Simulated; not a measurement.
# ScTa6: one candidate of a structure search, part 3 of 4

Aim: relax a trial structure of ScTa6 and see where it ends.

DFT PBE, scalar-relativistic, plane waves, PAW.

## 4. Spin check on a coarse mesh

input.yaml reads:

```yaml
crystal:
  lattice:
    - [6.3395274661, 0.0, 0.0]
    - [0.0, 6.3395274661, 0.0]
    - [0.0, 0.0, 6.3395274661]
  atoms:
    - { symbol: Sc, position: [0.0, 0.0, 0.0], spin: 1.0 }
    - { symbol: Ta, position: [0.7980269349, 0.5, 0.5] }
    - { symbol: Ta, position: [0.2019730651, 0.5, 0.5] }
    - { symbol: Ta, position: [0.5, 0.5, 0.7980269349] }
    - { symbol: Ta, position: [0.5, 0.5, 0.2019730651] }
    - { symbol: Ta, position: [0.5, 0.2019730651, 0.5] }
    - { symbol: Ta, position: [0.5, 0.7980269349, 0.5] }
basis:
  ecutwfc: 420
kpoints:
  mp_grid: { grid: [4, 4, 4] }
hamiltonian:
  xc: pbe
scf:
  occupations: { method: gaussian, width: 0.1 }
  lower_state_search: "off"
output:
  forces: true
  stress: true
  eigenvalues: true
  populations: true
magnetization:
  spin_polarized: true
```

Command:

```console
$ dft run input.yaml --threads 1 --pin off --max-ram 2048MiB --backend cpu --events-out ev --progress --plain --runs-dir out
```

What it wrote, shortened:

```text
[...]
SCF converged after 31 iterations
an eigenvalue changed by more than its tolerance at an iteration that met the thresholds in force, so the SCF went on 1 time: the last check found none over its tolerance
Magnetization: -1.5328 μB (43.7336 up, 45.2664 down)
Absolute magnetization: 3.2456 μB (∫|ρ↑−ρ↓|, with the PAW one-centre terms)
[...]
        0.000000       0.000000       0.794520
  P = ⅓ Tr σ = 0.7945 GPa (7.945 kbar)
--- Band table (eV; the first three rows and the last of 20) ---
[...]
--- Löwdin populations: 7 sites ---
  site symbol       q [e]    m [muB]
     0     Sc     10.2688     0.8645
     1     Ta     12.9916    -0.3974
     2     Ta     12.9916    -0.3974
     3     Ta     12.9916    -0.3974
     4     Ta     12.9916    -0.3974
     5     Ta     12.9916    -0.3974
     6     Ta     12.9916    -0.3974
  spilling = 0.008781 (of n_electrons = 89.000000)
```

Wall time 61 s (1 thread of Arm Neoverse V1, shared host); peak memory 0.64 GiB.

By site:

```tsv
atom	moment in the atom's sphere (μB)	Löwdin electrons
Sc1	0.77	10.27
Ta2	-0.24	12.99
Ta3	-0.24	12.99
Ta4	-0.24	12.99
Ta5	-0.24	12.99
Ta6	-0.24	12.99
Ta7	-0.24	12.99
```

The Löwdin counts miss 0.78 of the 89 electrons, which the atomic orbitals do not span, so they are no charges.

The same cell is solved with trial moments on Sc. The largest site moment that stays is 0.77 μB and the cell's total 1.53 μB. The workflow keeps spin only above 0.25 μB on a site, so spin is kept from here on.

## 5. Full relaxation

The end of the coarse run is made exact in the group found at a tolerance of 0.06 Å and reduced to its primitive cell.

input.yaml reads:

```yaml
crystal:
  lattice:
    - [6.3395274661, 0.0, 0.0]
    - [0.0, 6.3395274661, 0.0]
    - [0.0, 0.0, 6.3395274661]
  atoms:
    - { symbol: Sc, position: [0.0, 0.0, 0.0], spin: 0.84 }
    - { symbol: Ta, position: [0.7980269349, 0.5, 0.5], spin: -0.26 }
    - { symbol: Ta, position: [0.2019730651, 0.5, 0.5], spin: -0.26 }
    - { symbol: Ta, position: [0.5, 0.5, 0.7980269349], spin: -0.26 }
    - { symbol: Ta, position: [0.5, 0.5, 0.2019730651], spin: -0.26 }
    - { symbol: Ta, position: [0.5, 0.2019730651, 0.5], spin: -0.26 }
    - { symbol: Ta, position: [0.5, 0.7980269349, 0.5], spin: -0.26 }
basis:
  ecutwfc: 420
kpoints:
  mp_grid: { grid: [6, 6, 6] }
hamiltonian:
  xc: pbe
scf:
  occupations: { method: gaussian, width: 0.1 }
output:
  forces: true
  stress: true
  eigenvalues: true
  populations: true
  write_density: true
  write_potential: true
  elf: true
  volumetric_format: npy
magnetization:
  spin_polarized: true
relax:
  adjacent_minimum: "off"
  f_tol: 0.01
  max_steps: 80
  cell: { stress_tol: 0.05 }
```

Command:

```console
$ dft run input.yaml --threads 1 --pin off --max-ram 2048MiB --backend cpu --events-out ev --progress --plain --runs-dir out
```

What it wrote:

```text
Warning: RAYON_NUM_THREADS=1 ignored (pool sized by the plan → 1); use --threads N
Engine: dft, aarch64-unknown-linux-gnu
Pseudopotentials: kind: paw
Pseudopotential: Sc, paw, valence charge 11, recommended cutoff 420 eV (normal), Sc.paw
Pseudopotential: Ta, paw, valence charge 13, recommended cutoff 420 eV (normal), Ta.paw
Functional definition: PBE
  parameter kappa = 0.804
  parameter beta = 0.06672455060314922
  exchange = pbe_x(kappa = kappa, mu = beta*pi^2/3)
  correlation = pbe_c(beta = beta)
Crystal: 7 atoms, lattice volume = 254.783 Å³
Basis set: ecut = 420 eV, 4945 PW (Γ), exchange–correlation on 90×90×90 points (8 copies of the dense FFT grid, shifted against one another)
Bands: 55, of which v1, the nominal top of the filled ones, is band 45 counted from 1 (44 counted from 0)
Symmetry: 48 space group operations
Space group: Pm-3m (ITA 221), of the structure as read, at distance tolerance 6.3e-5 Å
Magnetic group: BNS 221.92 (UNI 1594), of the structure as read, at distance tolerance 6.3e-5 Å
k-points: 20 of 216
Non-local potential: Sc, projectors of the file, l = 0: 3, l = 1: 2, l = 2: 3, l = 3: 1
Non-local potential: Ta, projectors of the file, l = 0: 3, l = 1: 2, l = 2: 2, l = 3: 1
PAW form: soft (Blöchl's): semilocal exchange-correlation on the pseudo side does not see the compensation charge
PAW one-centre angular grid: Sc, 590 points (default); XC on 64 Gauss nodes
PAW one-centre angular grid: Ta, 590 points (default); XC on 64 Gauss nodes
Initial density: superposition of atomic densities (chi_scale 0.1, normalization cell)
Starting moments: Σ|m| = 2.4 μB on 7 of 7 sites
Initial wavefunctions: pseudopotential atomic-orbital guess
Functional: x = pbe(κ = 0.804, μ = 0.2195149727645171), c = pbe(β = 0.06672455060314922)
SCF iter   1: F=—  HF=-61712.352094 eV  |F-HF|=—  |Δ(HF+E_count)|=         —  Δρ=3.23e-2 (↑3.23e-2 ↓2.22e-2)  dr2=3.40e1  dr2_m=2.43e-1  M=-1.467 μB ∫|m|=1.570 μB  β_m=0.30  ethr=3.10e-3  ⟨swp⟩=7.4  Hψ=9341  notcnv=0
Mixer restart at iter 1: flushing history
preconditioner: auto → Kerker (q_TF=auto, 2.290 Å⁻¹)  [metal: Δε(μ)=0.000 eV  Ē_g=3.392 eV  σ=0.100 eV  W_gap=0.00  n_scr=56 (ndim 8)  ℏωp=13.4 eV  f_vac=0.034  D(μ)=20.29/eV (n_scr^D=250)]
spin=Collinear: Kerker preconditioning applied to the charge; magnetization (m = ρ↑ − ρ↓) channel mixes plain (no charge-response kernel on spin).
SCF iter   2: F=—  HF=-61712.832322 eV  |F-HF|=—  |Δ(HF+E_count)|=   4.80e-1  Δρ=2.30e-2 (↑2.30e-2 ↓1.77e-2)  dr2=2.10e1  dr2_m=1.05e-1  M=-1.449 μB ∫|m|=1.712 μB  β_m=0.65  ethr=3.10e-3  ⟨swp⟩=3.1  Hψ=3615  notcnv=0  defer=94
SCF iter   3: F=—  HF=-61710.265992 eV  |F-HF|=—  |Δ(HF+E_count)|=    2.57e0  Δρ=1.27e-2 (↑1.27e-2 ↓1.09e-2)  dr2=2.25e0  dr2_m=4.95e-3  M=-1.764 μB ∫|m|=2.226 μB  β_m=0.82  ethr=3.10e-3  ⟨swp⟩=5.8  Hψ=8924  notcnv=0  defer=88
SCF iter   4: F=—  HF=-61711.375671 eV  |F-HF|=—  |Δ(HF+E_count)|=    1.11e0  Δρ=3.71e-3 (↑3.17e-3 ↓3.71e-3)  dr2=1.66e-1  dr2_m=3.08e-3  M=-1.913 μB ∫|m|=2.328 μB  β_m=0.77  ethr=2.53e-3  ⟨swp⟩=5.1  Hψ=5567  notcnv=0  defer=45
SCF iter   5: F=—  HF=-61711.402805 eV  |F-HF|=—  |Δ(HF+E_count)|=         —  Δρ=3.36e-3 (↑3.36e-3 ↓3.12e-3)  dr2=2.34e-2  dr2_m=2.16e-2  M=-1.900 μB ∫|m|=2.783 μB  β_m=0.77  ethr=1.86e-4  ⟨swp⟩=2.6  Hψ=3679  notcnv=0  defer=78
Mixer restart at iter 5: flushing history
SCF iter   6: F=—  HF=-61711.410007 eV  |F-HF|=—  |Δ(HF+E_count)|=   7.20e-3  Δρ=2.64e-3 (↑2.64e-3 ↓2.24e-3)  dr2=1.12e-2  dr2_m=1.29e-2  M=-1.812 μB ∫|m|=3.010 μB  β_m=0.56  ethr=2.63e-5  ⟨swp⟩=2.5  Hψ=2800  notcnv=0  defer=79
SCF iter   7: F=—  HF=-61711.416857 eV  |F-HF|=—  |Δ(HF+E_count)|=   6.85e-3  Δρ=1.37e-3 (↑1.37e-3 ↓1.02e-3)  dr2=3.26e-3  dr2_m=3.00e-3  M=-1.640 μB ∫|m|=3.242 μB  β_m=0.86  ethr=1.26e-5  ⟨swp⟩=3.4  Hψ=4346  notcnv=0  defer=79
SCF iter   8: F=—  HF=-61711.419021 eV  |F-HF|=—  |Δ(HF+E_count)|=   2.16e-3  Δρ=4.25e-4 (↑4.25e-4 ↓3.89e-4)  dr2=2.64e-4  dr2_m=3.51e-4  M=-1.519 μB ∫|m|=3.392 μB  β_m=0.92  ethr=3.67e-6  ⟨swp⟩=3.4  Hψ=4563  notcnv=0  defer=78
SCF iter   9: F=—  HF=-61711.419157 eV  |F-HF|=—  |Δ(HF+E_count)|=   1.36e-4  Δρ=1.63e-4 (↑1.63e-4 ↓7.76e-5)  dr2=2.30e-4  dr2_m=1.61e-5  M=-1.533 μB ∫|m|=3.362 μB  β_m=0.96  ethr=2.96e-7  ⟨swp⟩=2.5  Hψ=3843  notcnv=0  defer=76
SCF iter  10: F=—  HF=-61711.419252 eV  |F-HF|=—  |Δ(HF+E_count)|=   9.52e-5  Δρ=1.61e-4 (↑5.14e-5 ↓1.61e-4)  dr2=1.44e-4  dr2_m=1.74e-5  M=-1.507 μB ∫|m|=3.368 μB  β_m=0.88  ethr=2.59e-7  ⟨swp⟩=2.4  Hψ=3784  notcnv=0  defer=78
SCF iter  11: F=—  HF=-61711.419288 eV  |F-HF|=—  |Δ(HF+E_count)|=   3.64e-5  Δρ=7.19e-5 (↑2.38e-5 ↓7.19e-5)  dr2=3.82e-5  dr2_m=3.42e-6  M=-1.500 μB ∫|m|=3.356 μB  β_m=0.94  ethr=1.62e-7  ⟨swp⟩=2.1  Hψ=2651  notcnv=0  defer=75
SCF iter  12: F=—  HF=-61711.419283 eV  |F-HF|=—  |Δ(HF+E_count)|=   4.91e-6  Δρ=1.67e-5 (↑1.67e-5 ↓1.31e-5)  dr2=7.90e-7  dr2_m=4.33e-7  M=-1.499 μB ∫|m|=3.347 μB  β_m=0.97  ethr=4.30e-8  ⟨swp⟩=2.4  Hψ=2900  notcnv=0  defer=75
SCF iter  13: F=—  HF=-61711.419284 eV  |F-HF|=—  |Δ(HF+E_count)|=   7.43e-7  Δρ=5.37e-6 (↑5.37e-6 ↓3.10e-6)  dr2=2.72e-7  dr2_m=1.90e-8  M=-1.497 μB ∫|m|=3.347 μB  β_m=0.98  ethr=8.88e-10  ⟨swp⟩=2.7  Hψ=3850  notcnv=0  defer=75
SCF iter  14: F=—  HF=-61711.419284 eV  |F-HF|=—  |Δ(HF+E_count)|=   1.57e-7  Δρ=1.36e-6 (↑8.01e-7 ↓1.36e-6)  dr2=2.98e-8  dr2_m=7.10e-10  M=-1.497 μB ∫|m|=3.347 μB  β_m=0.99  ethr=3.06e-10  ⟨swp⟩=2.5  Hψ=3118  notcnv=0  defer=75
iter 15 did not close the SCF: its close was put off until two iterations running show no level that it waits for move by more than its bar (scf_convergence_deferred on its scf_iter line)
SCF iter  15: F=-61711.419284 eV  HF=-61711.419284 eV  |F-HF|=4.39e-9  |Δ(HF+E_count)|=   1.28e-8  Δρ=4.89e-7 (↑4.58e-7 ↓4.89e-7)  dr2=6.56e-9  dr2_m=1.15e-10  M=-1.497 μB ∫|m|=3.347 μB  β_m=1.00  ethr=3.34e-11  ⟨swp⟩=16.3  Hψ=14923  notcnv=0
iter 16 did not close the SCF: its close was put off until two iterations running show no level that it waits for move by more than its bar (scf_convergence_deferred on its scf_iter line)
SCF iter  16: F=-61711.419284 eV  HF=-61711.419284 eV  |F-HF|=9.53e-9  |Δ(HF+E_count)|=   2.12e-9  Δρ=1.01e-6 (↑1.01e-6 ↓1.69e-7)  dr2=1.05e-8  dr2_m=4.52e-10  M=-1.498 μB ∫|m|=3.347 μB  β_m=1.00  ethr=7.37e-12  ⟨swp⟩=6.0  Hψ=11397  notcnv=0
SCF iter  17: F=-61711.419284 eV  HF=-61711.419284 eV  |F-HF|=3.57e-10  |Δ(HF+E_count)|=  1.75e-10  Δρ=2.19e-7 (↑2.19e-7 ↓7.10e-8)  dr2=3.81e-10  dr2_m=3.34e-11  M=-1.498 μB ∫|m|=3.347 μB  ethr=7.37e-12  ⟨swp⟩=6.0  Hψ=10077  notcnv=0
SCF 1 converged in 17 iterations: F = -61711.419284 eV  dr2 = 3.81e-10
relax step   1: F+E_penalty+E_count = -61711.41928438 eV  Δ(F+E_penalty+E_count) = +0.000e0 eV  max|allowed force component| = 4.222e-2 eV/Å  Δτ_max = 0.0000 Å  P = +0.867 GPa  Ω = 254.783 Å³  (17 SCF iters, dr2 threshold 1.00e-7 eV, accepted)
[... 18 lines left out ...]
relax step   2: F+E_penalty+E_count = -61711.43354495 eV  Δ(F+E_penalty+E_count) = -1.426e-2 eV  max|allowed force component| = 1.519e-1 eV/Å  Δτ_max = 0.0045 Å  P = -0.144 GPa  Ω = 260.424 Å³  energy of the carried Pulay correction = -9.641e-4 eV  (9 SCF iters, dr2 threshold 7.00e-7 eV, accepted)
[... 15 lines left out ...]
relax step   3: F+E_penalty+E_count = -61711.43467415 eV  Δ(F+E_penalty+E_count) = -1.129e-3 eV  max|allowed force component| = 8.782e-2 eV/Å  Δτ_max = 0.0070 Å  P = +0.077 GPa  Ω = 261.017 Å³  energy of the carried Pulay correction = -1.064e-3 eV  (8 SCF iters, dr2 threshold 7.00e-7 eV, accepted)
[... 11 lines left out ...]
relax step   4: F+E_penalty+E_count = -61711.43534042 eV  Δ(F+E_penalty+E_count) = -6.663e-4 eV  max|allowed force component| = 4.522e-4 eV/Å  Δτ_max = 0.0026 Å  P = -0.002 GPa  Ω = 260.775 Å³  energy of the carried Pulay correction = -1.023e-3 eV  (6 SCF iters, dr2 threshold 4.82e-7 eV, accepted)
[... 15 lines left out ...]
relax step   5: F+E_penalty+E_count = -61711.43645433 eV  Δ(F+E_penalty+E_count) = -1.114e-3 eV  max|allowed force component| = 5.514e-4 eV/Å  Δτ_max = 0.0000 Å  P = +0.002 GPa  Ω = 260.775 Å³  stress off target by 2.16e-3 GPa  SCF on the basis re-selected at this cell (its energy is not comparable with the rows above)  (10 SCF iters)
basis re-selected at this cell: Δ(F+E_penalty+E_count) = -1.114e-3 eV, ΔP = +0.005 GPa vs the last step (what re-selecting the basis moved, of the pressure what is left beyond the Pulay correction that the steps carried, after the strain that the cell walked since its last selection, with what the two solves' SCF thresholds leave and, on support functions, any second-order correction that the steps lacked; it is no measure of the basis error at this ecutwfc). This SCF's stress stands 2.16e-3 GPa from its target on what of the cell is left free (relax.cell.stress_tol is 5.00e-2 GPa) and its largest allowed force component is 5.51e-4 eV/Å (relax.f_tol is 1.00e-2 eV/Å): within both
SCF converged after 10 iterations
Magnetization: -1.6477 μB (43.6762 up, 45.3238 down)
Absolute magnetization: 3.6217 μB (∫|ρ↑−ρ↓|, with the PAW one-centre terms)
Spin contamination: 0.8746 ħ² per cell (⟨S²⟩ above its minimum at these occupations)
Per-site moments (μB) at R_I (Å): [(0.8712560601901739, 1.9390558723141664), (-0.2684115793880049, 1.0719743715777543), (-0.26841157938800475, 1.0719743715777543), (-0.26841157938800503, 1.0719743715777543), (-0.26841157938800475, 1.0719743715777543), (-0.2684115793880049, 1.0719743715777543), (-0.2684115793880052, 1.0719743715777543)]
Free energy (F): -61711.436454 eV
Harris-Foulkes:  -61711.436454 eV  (|F-HF|=2.18e-11)
Internal energy: -61711.362390 eV  (E = F + TS)
E sigma→0 (E₀):  -61711.399422 eV
Entropy (-TS):   -0.074064 eV (-10.581 meV/atom)
Fermi energy:    6.858725 eV
--- Per-component energies (eV) ---
  E_band       = -1762.271452
  E_kinetic    = 2436.335754
  E_local      = -10223.665647  (includes V_loc(G=0)·N_el)
  E_nonlocal   = 184.238678
  E_hartree    = 3981.438156
  E_xc         = -1397.434653
  E_vxc        = -1329.866365  (∫ρ·V_xc dr)
  E_paw        = -51335.582339  (= ΣΔE_a)
  E_vpaw       = -792.190945  (= ΣTr[D̂ρ^β])
  E_aug_tail   = 0.000939  (compensation charges beyond the density's cutoff)
  E_ewald      = -5356.693277
  E_smearing   = -0.074064  (= −TS)
  E_closure    = 0.000000  (closes the sum)
  Σ components = -61711.436454   (vs F -61711.436454, Δ=0.00e0)
--- Forces (eV/Å), atoms counted from 1 ---
  atom   1  Sc    -0.00000000    -0.00000000     0.00000000
  atom   2  Ta    -0.00055137    -0.00000000    -0.00000000
  atom   3  Ta     0.00055137     0.00000000     0.00000000
  atom   4  Ta     0.00000000    -0.00000000    -0.00055137
  atom   5  Ta    -0.00000000     0.00000000     0.00055137
  atom   6  Ta    -0.00000000     0.00055137    -0.00000000
  atom   7  Ta     0.00000000    -0.00055137     0.00000000
  max |Σ_I F_I| component: 1.86e-17 eV/Å
--- Stress (GPa, compression-positive) ---
        0.002161       0.000000      -0.000000
        0.000000       0.002161       0.000000
       -0.000000       0.000000       0.002161
  P = ⅓ Tr σ = 0.0022 GPa (0.022 kbar)
--- Band table (eV; the first three rows and the last of 40) ---
  k-point 0 ↑: bands = ["-60.6778", "-60.5136", "-60.5136", "-60.4899", "-60.4899", "-60.4899", "-44.7489", "-28.2817", "-27.4608", "-27.4608", "-27.4608", "-27.4243", "-27.4243", "-27.4243", "-27.1508", "-27.1508", "-27.0674", "-27.0674", "-27.0674", "-26.6555", "-26.6555", "-26.6555", "-26.3995", "-26.3995", "-26.3995", "-23.3210", "-23.3210", "-23.3210", "0.8729", "3.3996", "4.6433", "4.6433", "4.6433", "5.1279", "5.1279", "5.6733", "5.7477", "5.7477", "5.7477", "6.6276", "6.6276", "6.6276", "6.9538", "6.9538", "6.9538", "7.1476", "7.1476", "7.1476", "7.3364", "7.3364", "7.5478", "7.5478", "7.6547", "8.2600", "8.2600"]
[... 3 lines left out ...]
--- Relaxed structure (4 steps of the walk, 4 accepted, 1 SCFs on fresh bases) ---
  F+E_penalty+E_count = -61711.43645433 eV   max|allowed force component| = 5.514e-4 eV/Å   (the final SCF, on the basis selected at the relaxed cell)
  cell:  # Å, volume = 260.7748 Å³
    - [6.388838212235917, -3.691365726742202e-34, -2.0864241064195054e-34]
    - [-3.0493890786131233e-34, 6.388838212235917, 9.62964972193618e-35]
    - [4.8148248609680886e-35, 4.4135894558874153e-35, 6.388838212235917]
  atoms:
    - { symbol: Sc, position: [-5.86363039084e-20, -6.840902122646636e-20, -6.840902122646643e-20] }
    - { symbol: Ta, position: [0.7966198498889581, 0.5, 0.5] }
    - { symbol: Ta, position: [0.20338015011104213, 0.5, 0.5] }
    - { symbol: Ta, position: [0.5, 0.5, 0.7966198498889581] }
    - { symbol: Ta, position: [0.5, 0.5, 0.20338015011104213] }
    - { symbol: Ta, position: [0.5, 0.20338015011104213, 0.5] }
    - { symbol: Ta, position: [0.5, 0.7966198498889581, 0.5] }
--- Löwdin populations: 7 sites ---
  site symbol       q [e]    m [muB]
     0     Sc     10.2752     0.9718
     1     Ta     12.9884    -0.4367
     2     Ta     12.9884    -0.4367
     3     Ta     12.9884    -0.4367
     4     Ta     12.9884    -0.4367
     5     Ta     12.9884    -0.4367
     6     Ta     12.9884    -0.4367
  spilling = 0.008929 (of n_electrons = 89.000000)
```

It took 5.1 min on 1 thread of Arm Neoverse V1, shared host; peak memory 0.78 GiB.

Step by step:

```
step  energy from step 1 (eV/cell)  largest force component (eV/Å)  pressure (GPa)  volume (Å³)
   1                        0.0000                          0.0422            0.87       254.78
   2                       -0.0143                          0.1519           -0.14       260.42
   3                       -0.0154                          0.0878            0.08       261.02
   4                       -0.0161                          0.0005            0.00       260.77
   5                       -0.0172                          0.0006            0.00       260.77
```

Step 1 is the start. Step 5 repeats the geometry before it on a plane-wave basis chosen anew for that cell, so its energy need not be comparable with the rows above.

|  | before | after | change |
| --- | --- | --- | --- |
| a (Å) | 6.340 | 6.389 | +0.8 % |
| b (Å) | 6.340 | 6.389 | +0.8 % |
| c (Å) | 6.340 | 6.389 | +0.8 % |
| volume (Å³/atom) | 36.40 | 37.25 | +2.4 % |
| shortest distance (Å) | 2.561 | 2.599 | +1.5 % |
| space group (0.01 Å) | Pm-3m | Pm-3m | same |

Forces and stress were held to the start's 48 operations: a distortion of lower symmetry was not tested.

Site by site:

```tsv
atom	moment in the atom's sphere (μB)	Löwdin electrons
Sc1	0.87	10.28
Ta2	-0.27	12.99
Ta3	-0.27	12.99
Ta4	-0.27	12.99
Ta5	-0.27	12.99
Ta6	-0.27	12.99
Ta7	-0.27	12.99
```

The Löwdin counts miss 0.79 of the 89 electrons, which the atomic orbitals do not span, so they are no charges.

Density in a lattice plane of the grid's cell (edges 6.39 and 6.39 Å, at 0.500 of the third edge), which holds Ta.

Values in e/Å³, 12 rows by 12 columns:
```
0.01 0.02 0.03 0.06 0.19 0.99 2.09 0.99 0.19 0.06 0.03 0.02
0.02 0.03 0.05 0.10 0.40 3.45 3.97 3.45 0.40 0.10 0.05 0.03
0.06 0.06 0.10 0.18 0.46 3.24 4.40 3.24 0.46 0.18 0.10 0.06
0.14 0.19 0.40 0.46 0.43 0.83 1.57 0.83 0.43 0.46 0.40 0.19
0.32 0.99 3.45 3.24 0.83 0.34 0.30 0.34 0.83 3.24 3.45 0.99
0.47 2.09 3.97 4.40 1.57 0.30 0.24 0.30 1.57 4.40 3.97 2.09
0.32 0.99 3.45 3.24 0.83 0.34 0.30 0.34 0.83 3.24 3.45 0.99
0.14 0.19 0.40 0.46 0.43 0.83 1.57 0.83 0.43 0.46 0.40 0.19
0.06 0.06 0.10 0.18 0.46 3.24 4.40 3.24 0.46 0.18 0.10 0.06
0.02 0.03 0.05 0.10 0.40 3.45 3.97 3.45 0.40 0.10 0.05 0.03
0.01 0.02 0.03 0.06 0.19 0.99 2.09 0.99 0.19 0.06 0.03 0.02
0.01 0.01 0.02 0.06 0.14 0.32 0.47 0.32 0.14 0.06 0.02 0.01
```
Columns run along the first of these edges and rows up along the second, over one cell in 12 and 12 even steps from the bottom left corner. Atoms in the plane (fractional): Ta at (0.80, 0.50), Ta at (0.20, 0.50), Ta at (0.50, 0.80), Ta at (0.50, 0.20).

ELF in the same plane.

Values, 12 rows by 12 columns:
```
0.07 0.10 0.19 0.24 0.20 0.44 0.57 0.44 0.20 0.24 0.19 0.10
0.15 0.19 0.32 0.29 0.23 0.72 0.20 0.72 0.23 0.29 0.32 0.19
0.29 0.24 0.29 0.44 0.25 0.68 0.34 0.68 0.25 0.44 0.29 0.24
0.39 0.20 0.23 0.25 0.33 0.32 0.47 0.32 0.33 0.25 0.23 0.20
0.37 0.44 0.72 0.68 0.32 0.31 0.25 0.31 0.32 0.68 0.72 0.44
0.34 0.57 0.20 0.34 0.47 0.25 0.34 0.25 0.47 0.34 0.20 0.57
0.37 0.44 0.72 0.68 0.32 0.31 0.25 0.31 0.32 0.68 0.72 0.44
0.39 0.20 0.23 0.25 0.33 0.32 0.47 0.32 0.33 0.25 0.23 0.20
0.29 0.24 0.29 0.44 0.25 0.68 0.34 0.68 0.25 0.44 0.29 0.24
0.15 0.19 0.32 0.29 0.23 0.72 0.20 0.72 0.23 0.29 0.32 0.19
0.07 0.10 0.19 0.24 0.20 0.44 0.57 0.44 0.20 0.24 0.19 0.10
0.04 0.07 0.15 0.29 0.39 0.37 0.34 0.37 0.39 0.29 0.15 0.07
```
Columns run along the first of these edges and rows up along the second, over one cell in 12 and 12 even steps from the bottom left corner. Atoms in the plane (fractional): Ta at (0.80, 0.50), Ta at (0.20, 0.50), Ta at (0.50, 0.80), Ta at (0.50, 0.20).

Both are smooth fields of the valence electrons: close to the nuclei they are not physical.

Spin density (up less down) in a lattice plane of the grid's cell (edges 6.39 and 6.39 Å, at 0.500 of the third edge), which holds Ta.

Values in e/Å³, 12 rows by 12 columns:
```
 0.00  0.00  0.00  0.00 -0.02 -0.06 -0.12 -0.06 -0.02  0.00  0.00  0.00
 0.00  0.00  0.00 -0.01 -0.03 -0.06 -0.03 -0.06 -0.03 -0.01  0.00  0.00
 0.00  0.00 -0.01 -0.02 -0.03 -0.04 -0.09 -0.04 -0.03 -0.02 -0.01  0.00
-0.03 -0.02 -0.03 -0.03 -0.02 -0.03 -0.14 -0.03 -0.02 -0.03 -0.03 -0.02
-0.10 -0.06 -0.06 -0.04 -0.03  0.00  0.00  0.00 -0.03 -0.04 -0.06 -0.06
-0.18 -0.12 -0.03 -0.09 -0.14  0.00  0.01  0.00 -0.14 -0.09 -0.03 -0.12
-0.10 -0.06 -0.06 -0.04 -0.03  0.00  0.00  0.00 -0.03 -0.04 -0.06 -0.06
-0.03 -0.02 -0.03 -0.03 -0.02 -0.03 -0.14 -0.03 -0.02 -0.03 -0.03 -0.02
 0.00  0.00 -0.01 -0.02 -0.03 -0.04 -0.09 -0.04 -0.03 -0.02 -0.01  0.00
 0.00  0.00  0.00 -0.01 -0.03 -0.06 -0.03 -0.06 -0.03 -0.01  0.00  0.00
 0.00  0.00  0.00  0.00 -0.02 -0.06 -0.12 -0.06 -0.02  0.00  0.00  0.00
 0.00  0.00  0.00  0.00 -0.03 -0.10 -0.18 -0.10 -0.03  0.00  0.00  0.00
```
Columns run along the first of these edges and rows up along the second, over one cell in 12 and 12 even steps from the bottom left corner. Atoms in the plane (fractional): Ta at (0.80, 0.50), Ta at (0.20, 0.50), Ta at (0.50, 0.80), Ta at (0.50, 0.20).

Maxima of ELF outside the ion cores: 0.70 between the atoms, 1.7 Å from Ta.

[end of part 3 of 4]
